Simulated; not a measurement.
**MgB2: response to strain**

Aim: deform MgB2 (zz strain of -2 %) and compute stress, forces and field gradients with LAPW, PAW and all-electron datasets made for the crystal.

Computed with an electronic-structure code (DFT LDA, scalar-relativistic, unless a step's input says otherwise).

## Step 1: The structure to begin with

It takes space group P6/mmm (No. 191, hexagonal). The conventional cell has a = 3.085 Å, b = 3.085 Å, c = 3.523 Å, α = 90.00°, β = 90.00°, γ = 120.00°. Mg (site symmetry 6/mmm) is surrounded by 12 B at 2.51 Å. B (site symmetry -6m2) has 3 B at 1.78 Å and 6 Mg at 2.51 Å in its first shell of neighbours.

Coordinates:

```cif
data_structure
_symmetry_space_group_name_H-M 'P 1'
_symmetry_Int_Tables_number 1
_cell_length_a 3.0850
_cell_length_b 3.0850
_cell_length_c 3.5230
_cell_angle_alpha 90.000
_cell_angle_beta 90.000
_cell_angle_gamma 120.000
_cell_volume 29.04
loop_
_atom_site_label
_atom_site_type_symbol
_atom_site_fract_x
_atom_site_fract_y
_atom_site_fract_z
_atom_site_occupancy
Mg1 Mg 0.00000 0.00000 0.00000 1
B1 B 0.33333 0.66667 0.50000 1
B2 B 0.66667 0.33333 0.50000 1
```

Atoms are numbered in the order of the input: Mg1, B2, B3.

## Step 2: The deformed structure

Space group P6/mmm before, P6/mmm after.

## Step 3: Full-potential LAPW

The input, input.yaml:

```yaml
crystal:
  lattice:
    - [3.0850007055, 0.0, 0.0]
    - [-1.5425003528, 2.6716889817, 0.0]
    - [0.0, 0.0, 3.45254]
  atoms:
    - { symbol: Mg, position: [0.0, 0.0, 0.0] }
    - { symbol: B, position: [0.3333333333, 0.6666666667, 0.5] }
    - { symbol: B, position: [0.6666666667, 0.3333333333, 0.5] }
kpoints:
  mp_grid: { grid: [15, 15, 12] }
  band_path:
    path:
      - [0.0, 0.0, 0.0]
      - [0.5, 0.0, 0.0]
      - [0.3333333333, 0.3333333333, 0.0]
      - [0.0, 0.0, 0.0]
      - [0.0, 0.0, 0.5]
      - [0.5, 0.0, 0.5]
      - [0.3333333333, 0.3333333333, 0.5]
      - [0.0, 0.0, 0.5]
      - [0.5, 0.0, 0.5]
    npoints: 5
scf:
  occupations: { method: fermi_dirac, width: 0.05 }
hamiltonian:
  xc: lda
  pseudopotentials: { kind: all_electron, lapw: { basis_error: 0.0005 } }
output:
  forces: true
  stress: true
  eigenvalues: true
```

Started as:

```
> dft run input.yaml --threads 1 --pin off --max-ram 4096MiB --backend cpu --events-out ev --progress --plain --runs-dir out
```

Output, shortened:

```text
LAPW: plane waves up to 9.310 Å⁻¹, error target 5.0e-4 eV per atom; small_component_spin mean_spin; B in spheres of 0.891 Å, 5 of its electrons in bands, Dirac shells []; Mg in spheres of 1.085 Å, 10 of its electrons in bands, Dirac shells []
[...]
Pseudopotentials: kind: all_electron
Pseudopotential: Mg, LAPW, valence charge 10, Koelling and Harmon's equation, gaussian nucleus
Pseudopotential: B, LAPW, valence charge 5, Koelling and Harmon's equation, gaussian nucleus
Functional definition: SPW92
[...]
Crystal: 3 atoms, lattice volume = 28.456 Å³
Basis set: ecut = 330.2376118538843 eV, 389 PW (Γ), exchange–correlation at level 2
Bands: 14, of which v1, the nominal top of the filled ones, is band 10 counted from 1 (9 counted from 0)
Symmetry: 24 space group operations
Space group: P6/mmm (ITA 191), of the structure as read, at distance tolerance 3.1e-5 Å
k-points: 189 of 2700
[...]
SCF iter   1: F=—  HF=-6771.593408 eV  |F-HF|=—  |Δ(HF+E_count)|=         —  Δρ=8.74e-2  dr2=4.07e0  ethr=2.03e-2  ⟨swp⟩=2.0  Hψ=19165  notcnv=0
[...]
SCF iter   8: F=-6769.843331 eV  HF=-6769.843331 eV  |F-HF|=5.85e-9  |Δ(HF+E_count)|=   2.08e-7  Δρ=3.51e-6  dr2=6.30e-9  ethr=2.71e-9  ⟨swp⟩=3.0  Hψ=6828  notcnv=0
[...]
NSCF: frozen V_eff on 41 k-points
SCF converged after 8 iterations
Free energy (F): -6769.843331 eV
[...]
E sigma→0 (E₀):  -6769.840022 eV
Entropy (-TS):   -0.006616 eV (-2.205 meV/atom)
Fermi energy:    9.164125 eV
[...]
--- Forces (eV/Å), atoms counted from 1 ---
  atom   1  Mg    -0.00000000    -0.00000000     0.00000000
  atom   2  B      0.00000000    -0.00000000    -0.00000000
  atom   3  B     -0.00000000     0.00000000     0.00000000
[...]
--- Stress (GPa, compression-positive) ---
       -7.705712       0.000000       0.000000
        0.000000      -7.705712       0.000000
        0.000000       0.000000      -1.211983
  P = ⅓ Tr σ = -5.5411 GPa (-55.411 kbar)
--- Band table (eV; the first three rows and the last of 189) ---
  k-point 0: bands = ["-160.8255", "-160.8112", "-65.2178", "-32.6320", "-32.6320", "-32.6272", "-3.2210", "6.4246", "9.4382", "9.4382", "11.2078", "15.3150", "15.3150", "17.2684"]
[...]
```

It took 26 s on 1 thread of Arm Neoverse V2, shared host; peak memory 0.5 GiB.

In short: pressure -5.54 GPa; no gap.

## Step 4: PAW on the default files

The input, input.yaml:

```yaml
crystal:
  lattice:
    - [3.0850007055, 0.0, 0.0]
    - [-1.5425003528, 2.6716889817, 0.0]
    - [0.0, 0.0, 3.45254]
  atoms:
    - { symbol: Mg, position: [0.0, 0.0, 0.0] }
    - { symbol: B, position: [0.3333333333, 0.6666666667, 0.5] }
    - { symbol: B, position: [0.6666666667, 0.3333333333, 0.5] }
kpoints:
  mp_grid: { grid: [15, 15, 12] }
scf:
  occupations: { method: fermi_dirac, width: 0.05 }
hamiltonian:
  xc: lda
  pseudopotentials: { kind: paw }
output:
  forces: true
  stress: true
  eigenvalues: true
  efg: { contact_densities: true }
  write_density: true
  write_potential: true
  elf: true
  volumetric_format: npy
```

Started as:

```
> dft run input.yaml --threads 1 --pin off --max-ram 4096MiB --backend cpu --events-out ev --progress --plain --runs-dir out
```

Output, shortened:

```text
[...]
Pseudopotentials: kind: paw
Pseudopotential: Mg, paw, valence charge 10, recommended cutoff 420 eV (normal)
Pseudopotential: B, paw, valence charge 3, recommended cutoff 420 eV (normal)
Functional definition: SPW92
[...]
Crystal: 3 atoms, lattice volume = 28.456 Å³
Basis set: ecut = 420 eV, 563 PW (Γ)
Bands: 12, of which v1, the nominal top of the filled ones, is band 8 counted from 1 (7 counted from 0)
Symmetry: 24 space group operations
Space group: P6/mmm (ITA 191), of the structure as read, at distance tolerance 3.1e-5 Å
k-points: 189 of 2700
[...]
SCF iter   1: F=—  HF=-2201.585171 eV  |F-HF|=—  |Δ(HF+E_count)|=         —  Δρ=6.53e-3  dr2=4.40e-3  ethr=1.77e-3  ⟨swp⟩=5.2  Hψ=12302  notcnv=0
[...]
SCF iter   6: F=-2201.580930 eV  HF=-2201.580930 eV  |F-HF|=4.44e-9  |Δ(HF+E_count)|=   1.43e-7  Δρ=8.54e-6  dr2=1.73e-8  ethr=6.25e-10  ⟨swp⟩=6.3  Hψ=12564  notcnv=0
[...]
--- Stress (GPa, compression-positive) ---
       -7.680223       0.000000       0.000000
        0.000000      -7.680223       0.000000
        0.000000       0.000000      -1.250202
  P = ⅓ Tr σ = -5.5369 GPa (-55.369 kbar)
--- PAW observables at the nuclei: V_zz in 10²¹ V/m², potentials from the cell's mean, atoms counted from 1 ---
  atom   1  Mg V_zz =    -0.251958   η = 0.0000   by run symmetry: allowed
            electrostatic potential = -1102.735973 V   contact ρ = 7714.416226 e/Å³
  atom   2  B  V_zz =    +1.735524   η = 0.0000   by run symmetry: allowed
            electrostatic potential = -326.172048 V   contact ρ = 475.822146 e/Å³
  atom   3  B  V_zz =    +1.735524   η = 0.0000   by run symmetry: allowed
            electrostatic potential = -326.172048 V   contact ρ = 475.822146 e/Å³
--- Band table (eV; the first three rows and the last of 189) ---
  k-point 0: bands = ["-65.1793", "-32.6014", "-32.6014", "-32.5945", "-3.1787", "6.4694", "9.4843", "9.4843", "11.2507", "15.3592", "15.3592", "17.3098"]
[...]
```

Run time: 4.8 s. Hardware: 1 thread of Arm Neoverse V2, shared host; peak memory 0.34 GiB.

Result: pressure -5.54 GPa; no gap; Vzz Mg1 -0.25 (η = 0.00), B2 1.74 (η = 0.00) (10²¹ V/m²).

Density in a lattice plane of the grid's cell (edges 3.09 and 3.09 Å, at 0.500 of the third edge), which holds B.

Ten even steps from ' ' (0.11 e/Å³) to '@' (0.88 e/Å³):
```
        ..::--==**##%%@@@@%%##++==--::..        
    ....::--==**##%%@@@@@@%%**++==::::..        
  ....::--==++##%%@@@@@@@@##**++--::::....      
..::::--==**####%%%%%%%%%%##**++----::..........
::--==++**####****++****####**++==--::::::..::::
====++######**==----++##%%##**++====------------
++**##%%%%##++----==**%%@@%%##**++++==========++
##%%%%@@@@##++==++**%%@@@@%%####****++++++******
%%@@@@@@@@%%****##@@@@@@@@%%%%%%############%%%%
@@@@@@@@%%%%##%%%%@@@@@@@@@@@@@@%%%%##%%%%@@@@@@
%%%%%%############%%%%%%@@@@@@@@##****%%@@@@@@@@
##******++++++****####%%@@@@%%**++==++##@@@@%%%%
++++==========++++**##%%@@%%**==----++##%%%%##**
==------------====++**##%%##++----==**######++==
::::::..::::::--==++**####****++****####**++==--
............::----++**##%%%%%%%%%%####**==--::::
        ....::::--++**##@@@@@@@@%%##++==--::....
          ..::::==++**%%@@@@@@%%##**==--::....  
          ..::--==++##%%@@@@%%##**==--::..      
        ....::--++**##%%@@%%##**++--::....      
```
Columns run along the first of these edges and rows up along the second, over one cell in 24 and 20 even steps from the bottom left corner. Atoms in the plane (fractional): B at (0.33, 0.67), B at (0.67, 0.33).

ELF in the same plane.

Ten even steps from '0' (0.01) to '9' (0.92):
```
011235678999999876432110
112345678888888765432111
233456666666666665432212
345665543333456665443233
566664310001346666554445
777753100001467877655566
888752000014688887666677
999852000146899987666788
999853112478999976556789
999854345899999854345899
998765567999987421135899
988766678999864100025899
877666678888641000025788
766555677876410000135777
554445566664310001346666
333234456665433334556654
221223456666666666665433
111123456788888887654321
001123467899999987653211
001124578999999987542110
```
Columns run along the first of these edges and rows up along the second, over one cell in 24 and 20 even steps from the bottom left corner. Atoms in the plane (fractional): B at (0.33, 0.67), B at (0.67, 0.33).

Both are smooth fields of the valence electrons: close to the nuclei they are not physical.

Maxima of ELF outside the ion cores: 0.92 on the B–B line, 0.9 Å from B.

## Step 5: All-electron PAW on datasets made for the crystal

input.yaml, as its differences from that of step 4:

```diff
@@ -15,3 +15,3 @@
   xc: lda
-  pseudopotentials: { kind: paw }
+  pseudopotentials: { kind: all_electron, datasets: crystal }
 output:
@@ -21,5 +21 @@
   efg: { contact_densities: true }
-  write_density: true
-  write_potential: true
-  elf: true
-  volumetric_format: npy
```

Started as:

```
> dft run input.yaml --threads 1 --pin off --max-ram 4096MiB --backend cpu --events-out ev --progress --plain --runs-dir out
```

Output, shortened:

```text
[...]
Pseudopotentials: kind: all_electron
Pseudopotential: Mg, paw, valence charge 10, recommended cutoff 320 eV (normal), Koelling and Harmon's equation, gaussian nucleus
Pseudopotential: B, paw, valence charge 3, recommended cutoff 320 eV (normal), Koelling and Harmon's equation, gaussian nucleus
Functional definition: SPW92
[...]
Crystal: 3 atoms, lattice volume = 28.456 Å³
Basis set: ecut = 320 eV, 365 PW (Γ)
Bands: 8, of which v1, the nominal top of the filled ones, is band 4 counted from 1 (3 counted from 0)
Symmetry: 24 space group operations
Space group: P6/mmm (ITA 191), of the structure as read, at distance tolerance 3.1e-5 Å
k-points: 189 of 2700
[...]
SCF iter   1: F=—  HF=-6771.078721 eV  |F-HF|=—  |Δ(HF+E_count)|=         —  Δρ=9.17e-2  dr2=4.00e0  ethr=4.90e-2  ⟨swp⟩=2.0  Hψ=8591  notcnv=0
[...]
--- Stress (GPa, compression-positive) ---
       -7.705941       0.000000       0.000000
        0.000000      -7.705941       0.000000
        0.000000       0.000000      -1.213250
  P = ⅓ Tr σ = -5.5417 GPa (-55.417 kbar)
  It holds what live shells' own plane waves past their cutoff add
--- PAW observables at the nuclei: V_zz in 10²¹ V/m², potentials from the cell's mean, atoms counted from 1 ---
  atom   1  Mg V_zz =    -0.251670   η = 0.0000   by run symmetry: allowed
            electrostatic potential = -1100.777371 V   contact ρ = 7718.684194 e/Å³
  atom   2  B  V_zz =    +1.754145   η = 0.0000   by run symmetry: allowed
            electrostatic potential = -324.194164 V   contact ρ = 475.850515 e/Å³
  atom   3  B  V_zz =    +1.754145   η = 0.0000   by run symmetry: allowed
            electrostatic potential = -324.194164 V   contact ρ = 475.850515 e/Å³
--- Band table (eV; the first three rows and the last of 189) ---
  k-point 0: bands = ["-3.2210", "6.4245", "9.4381", "9.4381", "11.2077", "15.3149"]
[...]
```

Run time: 9.5 s. Hardware: 1 thread of Arm Neoverse V2, shared host; peak memory 0.48 GiB.

This run gives: pressure -5.54 GPa; no gap; Vzz Mg1 -0.25 (η = 0.00), B2 1.75 (η = 0.00) (10²¹ V/m²).

## Step 6: Side by side

Stress (GPa, compression positive):

| method | xx | yy | zz | yz | xz | xy |
| --- | --- | --- | --- | --- | --- | --- |
| LAPW | -7.71 | -7.71 | -1.21 | 0.00 | 0.00 | 0.00 |
| PAW | -7.68 | -7.68 | -1.25 | 0.00 | 0.00 | 0.00 |
| crystal datasets | -7.71 | -7.71 | -1.21 | 0.00 | 0.00 | 0.00 |

| method | pressure (GPa) | Vzz Mg1 (10²¹ V/m²) | Vzz B2 (10²¹ V/m²) | SCF cycles, by the record's count |
| --- | --- | --- | --- | --- |
| LAPW | -5.54 | – | – | 8 |
| PAW | -5.54 | -0.25 | 1.74 | 6 |
| crystal datasets | -5.54 | -0.25 | 1.75 | 7 |

## Step 7: Summary of results

```
                                 quantity                                              value
                                 pressure  LAPW -5.54, PAW -5.54, crystal datasets -5.54 GPa
largest shear or deviatoric stress (LAPW)                                           4.33 GPa
```

In words: The largest part of the stress beyond the pressure is 4.33 GPa in size, in the zz component; the atoms are carried along and not relaxed. No run of the undeformed cell stands beside it, so pressure and stress hold what the given cell had before the change, as far as its symmetry allows. PAW: stress within 0.04 GPa of LAPW. Crystal datasets: stress within 0.01 GPa of LAPW.
